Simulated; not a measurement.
# Zr2Br3Cl: a trial structure relaxed, part 3 of 3

The task: take a trial cell of Zr2Br3Cl to zero force and stress.

DFT PBE, scalar-relativistic, plane waves, PAW. Earlier steps stand in the parts before.

## 5. Spin check on a coarse mesh

Contents of input.yaml:

```yaml
crystal:
  lattice:
    - [2.9581431581, 1.7078847486, 6.5047761745]
    - [-2.9581431581, 1.7078847486, 6.5047761745]
    - [0.0, -3.4157694973, 6.5047761745]
  atoms:
    - { symbol: Zr, position: [0.9362062497, 0.9362062497, 0.9362062497], spin: 1.0 }
    - { symbol: Zr, position: [0.0637937503, 0.0637937503, 0.0637937503], spin: 1.0 }
    - { symbol: Br, position: [0.0, 0.5, 0.5] }
    - { symbol: Br, position: [0.5, 0.0, 0.5] }
    - { symbol: Br, position: [0.5, 0.5, 0.0] }
    - { symbol: Cl, position: [0.5, 0.5, 0.5] }
basis:
  ecutwfc: 420
kpoints:
  mp_grid: { grid: [6, 6, 6] }
hamiltonian:
  xc: pbe
scf:
  occupations: { method: gaussian, width: 0.1 }
  lower_state_search: "off"
output:
  forces: true
  stress: true
  eigenvalues: true
  populations: true
magnetization:
  spin_polarized: true
```

Started as:

```sh
$ dft run input.yaml --threads 1 --pin off --max-ram 2560MiB --backend cpu --events-out ev --progress --plain --runs-dir out
```

Standard output, cut to the lines that bear on the results:

```text
[...]
SCF converged after 19 iterations
Magnetization: 0.0000 μB (26.0000 up, 26.0000 down)
Absolute magnetization: 0.0001 μB (∫|ρ↑−ρ↓|, with the PAW one-centre terms)
Spin contamination: 0.0000 ħ² per cell (⟨S²⟩ above its minimum at these occupations)
[...]
       -0.000000      -0.000000       0.035954
  P = ⅓ Tr σ = -0.0049 GPa (-0.049 kbar)
--- Band table (eV; the first three rows and the last of 64) ---
[...]
--- Löwdin populations: 6 sites ---
  site symbol       q [e]    m [muB]
     0     Zr     11.2794     0.0000
     1     Zr     11.2794     0.0000
     2     Br      7.1702    -0.0000
     3     Br      7.1702    -0.0000
     4     Br      7.1702    -0.0000
     5     Cl      7.6655     0.0000
  spilling = 0.005098 (of n_electrons = 52.000000)
```

It took 25 s on 1 thread of Intel Xeon 6975P-C (Granite Rapids), shared host; peak memory 0.72 GiB.

Per atom:

```
atom  Löwdin electrons
 Zr1             11.28
 Zr2             11.28
 Br3              7.17
 Br4              7.17
 Br5              7.17
 Cl6              7.67
```

The Löwdin counts miss 0.27 of the 52 electrons, which the atomic orbitals do not span, so they are no charges.

The same cell is solved with trial moments on Zr. The largest site moment that stays is 0.00 μB and the cell's total 0.00 μB. The workflow keeps spin only above 0.25 μB on a site, so the next run goes without spin.

## 6. Relaxation on the finer mesh

The end of the coarse run is made exact in the group found at a tolerance of 0.06 Å and reduced to its primitive cell.

Contents of input.yaml:

```yaml
crystal:
  lattice:
    - [2.9581431581, 1.7078847486, 6.5047761745]
    - [-2.9581431581, 1.7078847486, 6.5047761745]
    - [0.0, -3.4157694973, 6.5047761745]
  atoms:
    - { symbol: Zr, position: [0.9362062497, 0.9362062497, 0.9362062497] }
    - { symbol: Zr, position: [0.0637937503, 0.0637937503, 0.0637937503] }
    - { symbol: Br, position: [0.0, 0.5, 0.5] }
    - { symbol: Br, position: [0.5, 0.0, 0.5] }
    - { symbol: Br, position: [0.5, 0.5, 0.0] }
    - { symbol: Cl, position: [0.5, 0.5, 0.5] }
basis:
  ecutwfc: 420
kpoints:
  mp_grid: { grid: [12, 12, 12] }
hamiltonian:
  xc: pbe
scf:
  occupations: { method: gaussian, width: 0.1 }
output:
  forces: true
  stress: true
  eigenvalues: true
  write_density: true
  write_potential: true
  elf: true
  volumetric_format: npy
relax:
  adjacent_minimum: "off"
  f_tol: 0.01
  max_steps: 80
  cell: { stress_tol: 0.05 }
```

Started as:

```sh
$ dft run input.yaml --threads 1 --pin off --max-ram 2560MiB --backend cpu --events-out ev --progress --plain --runs-dir out
```

Standard output:

```text
Warning: RAYON_NUM_THREADS=1 ignored (pool sized by the plan → 1); use --threads N
[... 10 set-up lines as earlier in the session ...]
Crystal: 6 atoms, lattice volume = 197.179 Å³
Basis set: ecut = 420 eV, 3861 PW (Γ), exchange–correlation on 100×100×100 points (8 copies of the dense FFT grid, shifted against one another)
Bands: 32, of which v1, the nominal top of the filled ones, is band 26 counted from 1 (25 counted from 0)
[... 1 set-up line as earlier in the session ...]
Space group: R-3m (ITA 166), of the structure as read, at distance tolerance 5.8e-5 Å
k-points: 189 of 1728
[... 10 set-up lines as earlier in the session ...]
SCF iter   1: F=—  HF=-17795.359527 eV  |F-HF|=—  |Δ(HF+E_count)|=         —  Δρ=7.99e-3  dr2=3.46e-1  ethr=1.77e-3  ⟨swp⟩=6.0  Hψ=26056  notcnv=0
preconditioner: auto → LDOS  [metal: Δε(μ)=0.005 eV  Ē_g=6.724 eV  σ=0.100 eV  W_gap=0.03  n_scr=34 (ndim 8)  ℏωp=15.9 eV  f_vac=0.096  D(μ)=4.31/eV (n_scr^D=22)  β→1.0]
SCF iter   2: F=—  HF=-17795.342094 eV  |F-HF|=—  |Δ(HF+E_count)|=   1.74e-2  Δρ=5.17e-3  dr2=1.09e-1  ethr=6.65e-4  ⟨swp⟩=2.0  Hψ=11314  notcnv=0  defer=217
SCF iter   3: F=—  HF=-17795.319240 eV  |F-HF|=—  |Δ(HF+E_count)|=   2.29e-2  Δρ=1.44e-3  dr2=6.47e-3  ethr=2.10e-4  ⟨swp⟩=2.0  Hψ=9024  notcnv=0  defer=197
SCF iter   4: F=—  HF=-17795.318036 eV  |F-HF|=—  |Δ(HF+E_count)|=   1.20e-3  Δρ=3.81e-4  dr2=2.37e-4  ethr=1.24e-5  ⟨swp⟩=2.0  Hψ=9503  notcnv=0  defer=180
SCF iter   5: F=—  HF=-17795.318223 eV  |F-HF|=—  |Δ(HF+E_count)|=   1.87e-4  Δρ=1.08e-4  dr2=1.67e-5  ethr=4.56e-7  ⟨swp⟩=2.0  Hψ=9763  notcnv=0  defer=180
SCF iter   6: F=—  HF=-17795.318275 eV  |F-HF|=—  |Δ(HF+E_count)|=   5.22e-5  Δρ=3.25e-5  dr2=7.33e-7  ethr=3.21e-8  ⟨swp⟩=2.0  Hψ=10349  notcnv=0  defer=180
SCF iter   7: F=-17795.318277 eV  HF=-17795.318277 eV  |F-HF|=1.19e-9  |Δ(HF+E_count)|=   1.96e-6  Δρ=6.00e-6  dr2=6.77e-8  ethr=1.92e-10  ⟨swp⟩=15.3  Hψ=51757  notcnv=0
SCF 1 converged in 7 iterations: F = -17795.318277 eV  dr2 = 6.77e-8
relax step   1: F+E_penalty+E_count = -17795.31827720 eV  Δ(F+E_penalty+E_count) = +0.000e0 eV  max|allowed force component| = 4.455e-2 eV/Å  Δτ_max = 0.0000 Å  P = -0.042 GPa  Ω = 197.179 Å³  (7 SCF iters, dr2 threshold 1.00e-7 eV, accepted)
Crystal: 6 atoms, lattice volume = 197.137 Å³
Basis set: ecut = 420 eV, 3849 PW (Γ), exchange–correlation on 100×100×100 points (8 copies of the dense FFT grid, shifted against one another)
[... 2 set-up lines as earlier in the session ...]
iter 1 solved again at ethr=9.86e-6 eV; its pass at ethr=3.10e-3 eV (dr2=5.13e-3 eV) is discarded
SCF iter   1: F=—  HF=-17795.318853 eV  |F-HF|=—  |Δ(HF+E_count)|=         —  Δρ=9.27e-4  dr2=5.12e-3  ethr=9.86e-6  ⟨swp⟩=1.0  Hψ=23264  notcnv=0
preconditioner: auto → LDOS  [metal: Δε(μ)=0.015 eV  Ē_g=6.728 eV  σ=0.100 eV  W_gap=0.09  n_scr=34 (ndim 8)  ℏωp=15.9 eV  f_vac=0.106  D(μ)=3.88/eV (n_scr^D=20)  β→1.0]
SCF iter   2: F=—  HF=-17795.318444 eV  |F-HF|=—  |Δ(HF+E_count)|=   4.09e-4  Δρ=3.81e-4  dr2=7.90e-4  ethr=9.84e-6  ⟨swp⟩=1.8  Hψ=6280  notcnv=0
SCF iter   3: F=—  HF=-17795.318394 eV  |F-HF|=—  |Δ(HF+E_count)|=   4.99e-5  Δρ=6.52e-5  dr2=9.45e-6  ethr=1.52e-6  ⟨swp⟩=1.0  Hψ=6048  notcnv=0
SCF iter   4: F=—  HF=-17795.318437 eV  |F-HF|=—  |Δ(HF+E_count)|=   4.27e-5  Δρ=3.51e-5  dr2=3.31e-6  ethr=1.82e-8  ⟨swp⟩=2.0  Hψ=9213  notcnv=0
SCF iter   5: F=—  HF=-17795.318436 eV  |F-HF|=—  |Δ(HF+E_count)|=   1.90e-7  Δρ=8.97e-6  dr2=1.33e-7  ethr=6.37e-9  ⟨swp⟩=2.0  Hψ=8503  notcnv=0
SCF iter   6: F=-17795.318436 eV  HF=-17795.318436 eV  |F-HF|=1.25e-8  |Δ(HF+E_count)|=   8.18e-8  Δρ=2.89e-6  dr2=5.72e-9  ethr=2.39e-10  ⟨swp⟩=9.3  Hψ=42874  notcnv=0
SCF 2 converged in 6 iterations: F = -17795.318436 eV  dr2 = 5.72e-9
relax step   2: F+E_penalty+E_count = -17795.31843643 eV  Δ(F+E_penalty+E_count) = -1.592e-4 eV  max|allowed force component| = 4.482e-2 eV/Å  Δτ_max = 0.0047 Å  P = +0.069 GPa  Ω = 197.137 Å³  energy of the carried Pulay correction = +2.687e-6 eV  (6 SCF iters, dr2 threshold 1.24e-7 eV, accepted)
Crystal: 6 atoms, lattice volume = 197.391 Å³
iter 1 solved again at ethr=2.60e-6 eV; its pass at ethr=3.10e-3 eV (dr2=1.35e-3 eV) is discarded
SCF iter   1: F=—  HF=-17795.318634 eV  |F-HF|=—  |Δ(HF+E_count)|=         —  Δρ=4.39e-4  dr2=1.35e-3  ethr=2.60e-6  ⟨swp⟩=2.0  Hψ=23732  notcnv=0
preconditioner: auto → LDOS  [metal: Δε(μ)=0.016 eV  Ē_g=6.738 eV  σ=0.100 eV  W_gap=0.09  n_scr=34 (ndim 8)  ℏωp=15.9 eV  f_vac=0.106  D(μ)=3.68/eV (n_scr^D=20)  β→1.0]
SCF iter   2: F=—  HF=-17795.318525 eV  |F-HF|=—  |Δ(HF+E_count)|=   1.10e-4  Δρ=2.04e-4  dr2=2.51e-4  ethr=2.60e-6  ⟨swp⟩=1.4  Hψ=6115  notcnv=0
SCF iter   3: F=—  HF=-17795.318504 eV  |F-HF|=—  |Δ(HF+E_count)|=   2.12e-5  Δρ=3.12e-5  dr2=2.43e-6  ethr=4.82e-7  ⟨swp⟩=1.0  Hψ=6053  notcnv=0
SCF iter   4: F=—  HF=-17795.318547 eV  |F-HF|=—  |Δ(HF+E_count)|=   4.36e-5  Δρ=1.34e-5  dr2=4.49e-7  ethr=2.41e-10  ⟨swp⟩=11.0  Hψ=50200  notcnv=0
SCF iter   5: F=-17795.318547 eV  HF=-17795.318547 eV  |F-HF|=3.20e-9  |Δ(HF+E_count)|=   3.39e-8  Δρ=4.58e-6  dr2=3.90e-8  ethr=2.41e-10  ⟨swp⟩=9.4  Hψ=41153  notcnv=0
SCF 3 converged in 5 iterations: F = -17795.318547 eV  dr2 = 3.90e-8
relax step   3: F+E_penalty+E_count = -17795.31854734 eV  Δ(F+E_penalty+E_count) = -1.109e-4 eV  max|allowed force component| = 1.745e-3 eV/Å  Δτ_max = 0.0001 Å  P = +0.027 GPa  Ω = 197.391 Å³  energy of the carried Pulay correction = -1.344e-5 eV  (5 SCF iters, dr2 threshold 1.26e-7 eV, accepted)
Crystal: 6 atoms, lattice volume = 197.747 Å³
iter 1 solved again at ethr=1.42e-6 eV; its pass at ethr=3.10e-3 eV (dr2=7.37e-4 eV) is discarded
SCF iter   1: F=—  HF=-17795.318595 eV  |F-HF|=—  |Δ(HF+E_count)|=         —  Δρ=3.30e-4  dr2=7.32e-4  ethr=1.42e-6  ⟨swp⟩=3.0  Hψ=29007  notcnv=0
preconditioner: auto → LDOS  [metal: Δε(μ)=0.016 eV  Ē_g=6.734 eV  σ=0.100 eV  W_gap=0.09  n_scr=34 (ndim 8)  ℏωp=15.8 eV  f_vac=0.107  D(μ)=3.70/eV (n_scr^D=20)  β→1.0]
SCF iter   2: F=—  HF=-17795.318536 eV  |F-HF|=—  |Δ(HF+E_count)|=   5.85e-5  Δρ=1.56e-4  dr2=1.35e-4  ethr=1.41e-6  ⟨swp⟩=2.3  Hψ=7489  notcnv=0
SCF iter   3: F=—  HF=-17795.318523 eV  |F-HF|=—  |Δ(HF+E_count)|=   1.39e-5  Δρ=3.63e-5  dr2=4.65e-6  ethr=2.61e-7  ⟨swp⟩=2.0  Hψ=8222  notcnv=0
SCF iter   4: F=—  HF=-17795.318563 eV  |F-HF|=—  |Δ(HF+E_count)|=   4.02e-5  Δρ=9.60e-6  dr2=2.64e-7  ethr=8.95e-9  ⟨swp⟩=2.0  Hψ=9184  notcnv=0
SCF iter   5: F=—  HF=-17795.318563 eV  |F-HF|=—  |Δ(HF+E_count)|=   7.64e-8  Δρ=2.51e-6  dr2=1.77e-8  ethr=5.08e-10  ⟨swp⟩=2.0  Hψ=8762  notcnv=0
SCF iter   6: F=—  HF=-17795.318563 eV  |F-HF|=—  |Δ(HF+E_count)|=   1.29e-8  Δρ=5.14e-7  dr2=6.29e-10  ethr=3.40e-11  ⟨swp⟩=2.0  Hψ=9768  notcnv=0
SCF iter   7: F=-17795.318563 eV  HF=-17795.318563 eV  |F-HF|=4.00e-11  |Δ(HF+E_count)|=  5.93e-10  Δρ=1.50e-7  dr2=2.44e-11  ethr=1.00e-12  ⟨swp⟩=7.0  Hψ=33530  notcnv=0
SCF 4 converged in 7 iterations: F = -17795.318563 eV  dr2 = 2.44e-11
relax step   4: F+E_penalty+E_count = -17795.31856284 eV  Δ(F+E_penalty+E_count) = -1.550e-5 eV  max|allowed force component| = 3.258e-3 eV/Å  Δτ_max = 0.0014 Å  P = -0.001 GPa  Ω = 197.747 Å³  energy of the carried Pulay correction = -3.593e-5 eV  (7 SCF iters, accepted)
[... 1 set-up line as earlier in the session ...]
iter 1 solved again at ethr=2.33e-7 eV; its pass at ethr=3.10e-3 eV (dr2=1.21e-4 eV) is discarded
SCF iter   1: F=—  HF=-17795.318552 eV  |F-HF|=—  |Δ(HF+E_count)|=         —  Δρ=5.88e-6  dr2=5.54e-9  ethr=2.33e-7  ⟨swp⟩=4.0  Hψ=46224  notcnv=0
eigensolver tolerance schedule: the retry pair's looser diagonalisation over-reported the residual by 21843.29 of it (diagonalisation noise at an unbounded share of the residual, at the tolerance the schedule requests for it); recorded, not acted on — ethr = c·dr2/N_el stays at c = 1.0e-1
preconditioner: auto → LDOS  [metal: Δε(μ)=0.016 eV  Ē_g=6.729 eV  σ=0.100 eV  W_gap=0.09  n_scr=34 (ndim 8)  ℏωp=15.8 eV  f_vac=0.107  D(μ)=3.75/eV (n_scr^D=20)  β→1.0]
SCF iter   2: F=—  HF=-17795.318597 eV  |F-HF|=—  |Δ(HF+E_count)|=   4.50e-5  Δρ=1.20e-6  dr2=4.12e-9  ethr=1.07e-11  ⟨swp⟩=4.0  Hψ=17563  notcnv=0
SCF iter   3: F=—  HF=-17795.318597 eV  |F-HF|=—  |Δ(HF+E_count)|=   9.50e-9  Δρ=4.36e-7  dr2=2.71e-10  ethr=7.92e-12  ⟨swp⟩=2.0  Hψ=6781  notcnv=0
SCF iter   4: F=—  HF=-17795.318597 eV  |F-HF|=—  |Δ(HF+E_count)|=   8.99e-9  Δρ=1.86e-7  dr2=1.12e-10  ethr=1.00e-12  ⟨swp⟩=8.6  Hψ=35560  notcnv=0
SCF iter   5: F=-17795.318597 eV  HF=-17795.318597 eV  |F-HF|=0.00e0  |Δ(HF+E_count)|=  4.37e-11  Δρ=3.45e-8  dr2=2.55e-12  ethr=1.00e-12  ⟨swp⟩=6.2  Hψ=27457  notcnv=0
SCF 5 converged in 5 iterations: F = -17795.318597 eV  dr2 = 2.55e-12
relax step   5: F+E_penalty+E_count = -17795.31859706 eV  Δ(F+E_penalty+E_count) = -3.422e-5 eV  max|allowed force component| = 3.306e-3 eV/Å  Δτ_max = 0.0000 Å  P = -0.001 GPa  Ω = 197.747 Å³  stress off target by 1.74e-3 GPa  SCF on the basis re-selected at this cell (its energy is not comparable with the rows above)  (5 SCF iters)
basis re-selected at this cell: Δ(F+E_penalty+E_count) = -3.422e-5 eV, ΔP = -0.000 GPa vs the last step (what re-selecting the basis moved, of the pressure what is left beyond the Pulay correction that the steps carried, after the strain that the cell walked since its last selection, with what the two solves' SCF thresholds leave and, on support functions, any second-order correction that the steps lacked; it is no measure of the basis error at this ecutwfc). This SCF's stress stands 1.74e-3 GPa from its target on what of the cell is left free (relax.cell.stress_tol is 5.00e-2 GPa) and its largest allowed force component is 3.31e-3 eV/Å (relax.f_tol is 1.00e-2 eV/Å): within both
SCF converged after 5 iterations
Free energy (F): -17795.318597 eV
Harris-Foulkes:  -17795.318597 eV  (|F-HF|=0.00e0)
Internal energy: -17795.299871 eV  (E = F + TS)
E sigma→0 (E₀):  -17795.309234 eV
Entropy (-TS):   -0.018726 eV (-3.121 meV/atom)
Fermi energy:    5.293522 eV
--- Per-component energies (eV) ---
  E_band       = -452.937933
  E_kinetic    = 1223.299126
  E_local      = -3395.427888  (includes V_loc(G=0)·N_el)
  E_nonlocal   = 406.383295
  E_hartree    = 1157.399533
  E_xc         = -1218.180100
  E_vxc        = -807.182991  (∫ρ·V_xc dr)
  E_paw        = -13309.562403  (= ΣΔE_a)
  E_vpaw       = -194.808650  (= ΣTr[D̂ρ^β])
  E_aug_tail   = 0.000144  (compensation charges beyond the density's cutoff)
  E_ewald      = -2659.211578
  E_smearing   = -0.018726  (= −TS)
  E_closure    = 0.000000  (closes the sum)
  Σ components = -17795.318597   (vs F -17795.318597, Δ=0.00e0)
--- Forces (eV/Å), atoms counted from 1 ---
  atom   1  Zr     0.00000000    -0.00000000     0.00330580
  atom   2  Zr     0.00000000     0.00000000    -0.00330580
  atom   3  Br     0.00000000     0.00000000    -0.00000000
  atom   4  Br    -0.00000000    -0.00000000    -0.00000000
  atom   5  Br    -0.00000000     0.00000000     0.00000000
  atom   6  Cl     0.00000000     0.00000000    -0.00000000
  max |Σ_I F_I| component: 1.45e-19 eV/Å
--- Stress (GPa, compression-positive) ---
       -0.001742       0.000000      -0.000000
        0.000000      -0.001742      -0.000000
       -0.000000      -0.000000       0.001311
  P = ⅓ Tr σ = -0.0007 GPa (-0.007 kbar)
--- Band table (eV; the first three rows and the last of 189) ---
  k-point 0: bands = ["-44.4577", "-44.1558", "-22.8296", "-22.6690", "-22.6690", "-22.4200", "-22.4200", "-21.0855", "-11.2211", "-9.4404", "-9.4404", "-8.5311", "-1.0544", "-0.5129", "-0.5129", "0.2870", "2.0828", "2.0828", "3.3694", "3.3694", "3.7585", "4.0260", "4.5347", "5.2758", "5.2758", "5.6999", "5.7560", "5.7560", "6.2216", "6.2216", "7.3319", "7.3319"]
  k-point 1: bands = ["-44.4577", "-44.1558", "-22.8296", "-22.6692", "-22.6690", "-22.4200", "-22.4200", "-21.0855", "-11.1992", "-9.4773", "-9.4408", "-8.5313", "-0.9822", "-0.5134", "-0.4658", "0.3183", "2.0650", "2.0911", "3.3288", "3.3697", "3.7473", "3.8298", "4.5837", "5.1239", "5.2343", "5.6736", "5.8026", "5.9473", "6.1340", "6.2013", "7.2312", "7.2435"]
  k-point 2: bands = ["-44.4577", "-44.1558", "-22.8294", "-22.6697", "-22.6691", "-22.4201", "-22.4201", "-21.0856", "-11.1348", "-9.5822", "-9.4422", "-8.5316", "-0.8217", "-0.4610", "-0.3255", "0.4098", "2.0133", "2.1140", "3.2213", "3.3092", "3.4355", "3.7229", "4.6212", "4.8296", "5.1989", "5.4374", "5.8571", "6.0595", "6.1751", "6.3937", "7.0248", "7.0270"]
  k-point 188: bands = ["-44.4577", "-44.1558", "-22.8289", "-22.6692", "-22.6692", "-22.4198", "-22.4198", "-21.0866", "-11.2139", "-9.4408", "-9.4408", "-8.5527", "-1.0255", "-0.5110", "-0.5110", "0.5314", "2.3644", "2.3644", "2.9782", "2.9782", "3.0557", "4.0266", "4.9846", "5.1273", "5.1273", "5.8558", "5.8558", "6.0612", "6.0612", "6.1026", "6.6692", "7.2974"]
--- Relaxed structure (4 steps of the walk, 4 accepted, 1 SCFs on fresh bases) ---
  F+E_penalty+E_count = -17795.31859706 eV   max|allowed force component| = 3.306e-3 eV/Å   (the final SCF, on the basis selected at the relaxed cell)
  cell:  # Å, volume = 197.7468 Å³
    - [2.9568606410282174, 1.7071442870371214, 6.529158773864904]
    - [-2.9568606410282174, 1.7071442870371214, 6.529158773864904]
    - [7.979699355854857e-19, -3.41428857412443, 6.5291587738517824]
  atoms:
    - { symbol: Zr, position: [0.9365112389711809, 0.9365112389711809, 0.9365112389711807] }
    - { symbol: Zr, position: [0.06348876102881947, 0.06348876102881947, 0.06348876102881944] }
    - { symbol: Br, position: [1.1102230246251565e-16, 0.5000000000000001, 0.5000000000000001] }
    - { symbol: Br, position: [0.5000000000000001, 1.1102230246251565e-16, 0.5000000000000001] }
    - { symbol: Br, position: [0.5000000000000001, 0.5000000000000001, 0.0] }
    - { symbol: Cl, position: [0.5000000000000002, 0.5000000000000002, 0.5] }
```

It took 3 min on 1 thread of Intel Xeon 6975P-C (Granite Rapids), shared host; peak memory 1.1 GiB.

Relaxation path:

| step | E - E(step 1) (eV/cell) | largest force component (eV/Å) | pressure (GPa) | volume (Å³) |
| --- | --- | --- | --- | --- |
| 1 | 0.0000 | 0.0446 | -0.04 | 197.18 |
| 2 | -0.0002 | 0.0448 | 0.07 | 197.14 |
| 3 | -0.0003 | 0.0017 | 0.03 | 197.39 |
| 4 | -0.0003 | 0.0033 | 0.00 | 197.75 |
| 5 | -0.0003 | 0.0033 | 0.00 | 197.75 |

Step 1 is the start. Step 5 repeats the geometry before it on a plane-wave basis chosen anew for that cell, so its energy need not be comparable with the rows above.

Lengths and angles in the start's conventional setting:

|  | before | after | change |
| --- | --- | --- | --- |
| a (Å) | 5.916 | 5.914 | 0.0 % |
| b (Å) | 5.916 | 5.914 | 0.0 % |
| c (Å) | 19.514 | 19.587 | +0.4 % |
| volume (Å³/atom) | 32.86 | 32.96 | +0.3 % |
| shortest distance (Å) | 2.490 | 2.487 | -0.1 % |
| space group (0.01 Å) | R-3m | R-3m | same |

Forces and stress were held to the start's 12 operations: a distortion of lower symmetry was not tested.

The maps below are laid out on this run's own conventional cell (a, b, c = 5.914, 5.914, 19.587 Å).

Density in a lattice plane of the grid's cell (edges 5.91 and 19.59 Å, at 0.000 of the third edge), which holds Zr and Br and Cl.

Values in e/Å³, 12 rows by 6 columns:
```
3.97 0.37 0.04 0.07 0.04 0.37
0.03 0.01 0.02 0.05 0.02 0.01
0.01 0.03 0.04 0.03 0.04 0.03
0.12 0.61 0.61 0.14 0.61 0.61
0.06 0.05 0.04 0.03 0.04 0.05
0.00 0.56 0.02 0.01 0.02 0.56
0.06 0.05 0.04 0.03 0.04 0.05
0.12 0.61 0.61 0.14 0.61 0.61
0.01 0.03 0.04 0.03 0.04 0.03
0.03 0.01 0.02 0.05 0.02 0.01
3.97 0.37 0.04 0.07 0.04 0.37
0.71 0.23 0.62 0.07 0.62 0.23
```
Columns run along the first of these edges and rows up along the second, over one cell in 6 and 12 even steps from the bottom left corner. Atoms in the plane (fractional): Zr at (0.00, 0.94), Zr at (0.00, 0.06), Br at (0.50, 0.00), Cl at (0.00, 0.50).

ELF in the same plane.

Ten even steps from '0' (0.01) to '9' (0.88):
```
38189818
95000005
42012102
00001000
00200020
05961695
06971796
00420240
98100018
29600069
98100018
00420240
06971796
05961695
00200020
00001000
42012102
95000005
38189818
55480845
```
Columns run along the first of these edges and rows up along the second, over one cell in 8 and 20 even steps from the bottom left corner. Atoms in the plane (fractional): Zr at (0.00, 0.94), Zr at (0.00, 0.06), Br at (0.50, 0.00), Cl at (0.00, 0.50).

Both are smooth fields of the valence electrons: close to the nuclei they are not physical.

The highest ELF values outside the cores: 0.90 in the shell around Br, 0.9 Å from Br; 0.90 beside Br, off the lines to its neighbours, 0.8 Å from Br; 0.89 in the shell around Cl, 0.8 Å from Cl.

## 7. Summary of results

What follows sums up all 3 parts. Changes of volume or cell count from the first structure of part 1.

| quantity | value |
| --- | --- |
| symmetry at the end (tolerance 0.05 Å) | space group R-3m (No. 166) |
| conventional cell | a = 5.914 Å, b = 5.914 Å, c = 19.587 Å, α = 90.00°, β = 90.00°, γ = 120.00° |
| volume | 32.96 Å³/atom |
| energy over the elements (uncorrected; H, N, O, F and Cl as molecules) | +0.22 eV/atom |
| gap on the mesh | none (metal) |

**Reading.** The space group R-3m (No. 166) is kept, and the volume per atom grows by 9.2 % from the first guess. The formation energy is positive, so the separate elements lie lower. No finished test with a distortion of lower symmetry is shown, so the end may be a saddle point. Other magnetic orders were not searched.
